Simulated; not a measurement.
# Pt (P6_3/mmc): cell relaxations under several functionals from a Python script

The task is cell relaxations under several functionals, for Pt (P6_3/mmc).

This is Pt in the hcp structure; at room conditions it is fcc.

Computed with an electronic-structure code through its Python package. The levels of theory stand in the script.

### 1 Starting point

Symmetry: P6_3/mmc, No. 194, hexagonal system. The conventional cell has a = 2.761 Å, b = 2.761 Å, c = 4.792 Å, α = 90.00°, β = 90.00°, γ = 120.00°. Pt (site symmetry -6m2) is surrounded by 12 Pt at 2.76 to 2.88 Å.

The script holds or builds the structure itself.

### 2 Script

lattice.py reads:

```python
"""Relaxed cell of Pt under several functionals."""

import warnings

import dft as az
from ase import Atoms
import numpy as np

def edges_and_angles(cell):
    cell = np.asarray(cell)
    a, b, c = np.linalg.norm(cell, axis=1)
    cosines = cell[1] @ cell[2] / (b * c), cell[0] @ cell[2] / (a * c), cell[0] @ cell[1] / (a * b)
    return (a, b, c, *np.degrees(np.arccos(cosines)))

warnings.simplefilter("ignore", az.DeckWarning)

atoms = Atoms(
    ["Pt", "Pt"],
    scaled_positions=[
        [2 / 3, 1 / 3, 0.75],
        [1 / 3, 2 / 3, 0.25],
    ],
    cell=[
        [2.760666, 0.0, 0.0],
        [-1.380333, 2.390807, 0.0],
        [0.0, 0.0, 4.792134],
    ],
    pbc=True,
)
pt = az.Crystal.from_ase(atoms)

base = (
    pt.calculation()
    .kpoints(12, 12, 6)
    .occupations("fermi_dirac", width=0.15)
    .relax(cell=True)
)

levels = [("blyp", "d3bj"), ("pbesol", "none"), ("lda", "none")]
print("level            a       b       c    alpha   beta  gamma  V/atom  steps")
for name, dispersion in levels:
    seen = []
    run = base.functional(name, dispersion=dispersion).session().plan()
    result = run.execute(on_event=lambda e: seen.append(e) if e["event"] == "relax_step" else None)
    cell = result.lattice.cell_ang
    label = name if dispersion == "none" else f"{name}+{dispersion}"
    print("{:13s} {:7.4f} {:7.4f} {:7.4f} {:6.2f} {:6.2f} {:6.2f}".format(label, *edges_and_angles(cell)), f"{abs(np.linalg.det(cell)) / len(result.lattice.sites):7.3f} {len(seen):5d}")
```

### 3 The calls as engine input

The engine receives this input (first run):

```yaml
crystal:
  lattice:
    - [2.760666, 0.0, 0.0]
    - [-1.380333, 2.390807, 0.0]
    - [0.0, 0.0, 4.792134]
  atoms:
    - { symbol: Pt, position: [0.6666666666666666, 0.3333333333333333, 0.75] }
    - { symbol: Pt, position: [0.3333333333333333, 0.6666666666666666, 0.25] }
kpoints:
  mp_grid:
    grid: [12, 12, 6]
hamiltonian:
  xc: blyp
  dispersion: d3bj
scf:
  occupations:
    method: fermi_dirac
    width: 0.15
relax:
  cell: {}
```

### 4 Running it

On the command line:

```bash
> python lattice.py
```

The log of the run:

```text
level            a       b       c    alpha   beta  gamma  V/atom  steps
blyp+d3bj      2.7559  2.7559  4.7168  90.00  90.00 120.00  15.512     6
pbesol         2.7370  2.7370  4.6779  90.00  90.00 120.00  15.174     7
lda            2.7191  2.7191  4.6511  90.00  90.00 120.00  14.890     7
```

Wall time 37 s (1 thread of Arm Neoverse V2, shared host); peak memory 0.42 GiB.

### 5 What changed from run to run

The engine's inputs for the other runs:

Run 2, against run 1:

```diff
@@ -13,2 +13,2 @@
-  xc: blyp
-  dispersion: d3bj
+  xc: pbesol
+  dispersion: none
```

Run 3, against run 1:

```diff
@@ -13,2 +13,2 @@
-  xc: blyp
-  dispersion: d3bj
+  xc: lda
+  dispersion: none
```

### 6 The runs side by side

From the records of these 3 runs:

```tsv
run	functional	dispersion	energy (eV/atom)	final volume (Å³/atom)	pressure (GPa)	SCF cycles in all	CPU time (s)
1	blyp	d3bj	-12550.7690	15.51	0.01	40	12
2	pbesol	none	-12383.8194	15.17	0.02	46	13
3	lda	none	-12244.9845	14.89	0.01	46	12
```

Energies are free energies F = E - TS of the smeared occupations. Totals hang on method, basis and potentials, so only like runs compare.

### 7 Path of the relaxation of run 1

The steps of the relaxation:

```
step  E - E(step 1) (eV/cell)  largest force component (eV/Å)  pressure (GPa)  volume (Å³)
   1                   0.0000                          0.0000           -4.37        31.63
   2                   0.0304                          0.0000           11.25        29.80
   3                  -0.0102                          0.0000           -0.31        31.07
   4                  -0.0106                          0.0000            0.19        31.00
   5                  -0.0106                          0.0000            0.00        31.02
   6                  -0.0104                          0.0000            0.01        31.02
```

Step 1 is the start. Step 6 repeats the geometry before it on a plane-wave basis chosen anew for that cell, so its energy need not be comparable with the rows above. Step 2 was tried and not accepted.

|  | before | after | change |
| --- | --- | --- | --- |
| a (Å) | 2.761 | 2.756 | -0.2 % |
| b (Å) | 2.761 | 2.756 | -0.2 % |
| c (Å) | 4.792 | 4.717 | -1.6 % |
| volume (Å³/atom) | 15.81 | 15.51 | -1.9 % |
| shortest distance (Å) | 2.761 | 2.756 | -0.2 % |
| space group (0.01 Å) | P6_3/mmc | P6_3/mmc | same |

Forces and stress were held to the start's 24 operations: a distortion of lower symmetry was not tested.

### 8 The relaxation of run 3, step by step

The steps of the relaxation:

```csv
step,energy from step 1 (eV/cell),largest force component (eV/Å),pressure (GPa),volume (Å³)
1,0.0000,0.0000,-15.04,31.63
2,0.0250,0.0000,22.41,27.95
3,-0.0919,0.0000,-2.33,30.03
4,-0.0942,0.0000,0.46,29.74
5,-0.0943,0.0000,0.09,29.77
6,-0.0943,0.0000,0.00,29.78
7,-0.0938,0.0000,0.01,29.78
```

Step 1 is the start. Step 7 repeats the geometry before it on a plane-wave basis chosen anew for that cell, so its energy need not be comparable with the rows above. Step 2 was tried and not accepted.

|  | before | after | change |
| --- | --- | --- | --- |
| a (Å) | 2.761 | 2.719 | -1.5 % |
| b (Å) | 2.761 | 2.719 | -1.5 % |
| c (Å) | 4.792 | 4.651 | -2.9 % |
| volume (Å³/atom) | 15.81 | 14.89 | -5.8 % |
| shortest distance (Å) | 2.761 | 2.719 | -1.5 % |
| space group (0.01 Å) | P6_3/mmc | P6_3/mmc | same |

The run keeps the 24 symmetry operations of the start, so it could not have lowered the symmetry.

### 9 Results

| quantity | value |
| --- | --- |
| runs compared | 3 |
| relaxed volume | 14.89 (lda) to 15.51 Å³/atom (blyp d3bj) |

In words: From smallest to largest: LDA (14.89 Å³ an atom, -5.8 % against the start), PBEsol (15.17 Å³ an atom, -4.1 % against the start) and BLYP+D3BJ (15.51 Å³ an atom, -1.9 % against the start). The spread is 4.2 % in volume. In run 1, the volume shrank by 1.9 % over 3 moves, and the space group stayed P6_3/mmc. In run 3, over 4 moves the cell shrank by 5.8 % in volume, and the space group stayed P6_3/mmc. Caveats:
- Forces vanish by symmetry, so the ions can't move, and the end may be a saddle.
- BLYP and dispersion corrections can be off by several per cent in the lattices of metals, and by several GPa in the pressure at a fixed cell.
- The mesh is modest for a metal, so energies can be off by several to tens of meV an atom and pressures by half a GPa or more; differences at equal mesh fare better.
- Spin-orbit coupling, which matters for elements this heavy, is left out.
- This isn't the structure that Pt takes at ambient conditions. Whether this is the phase that is stable at ambient conditions was not tested.
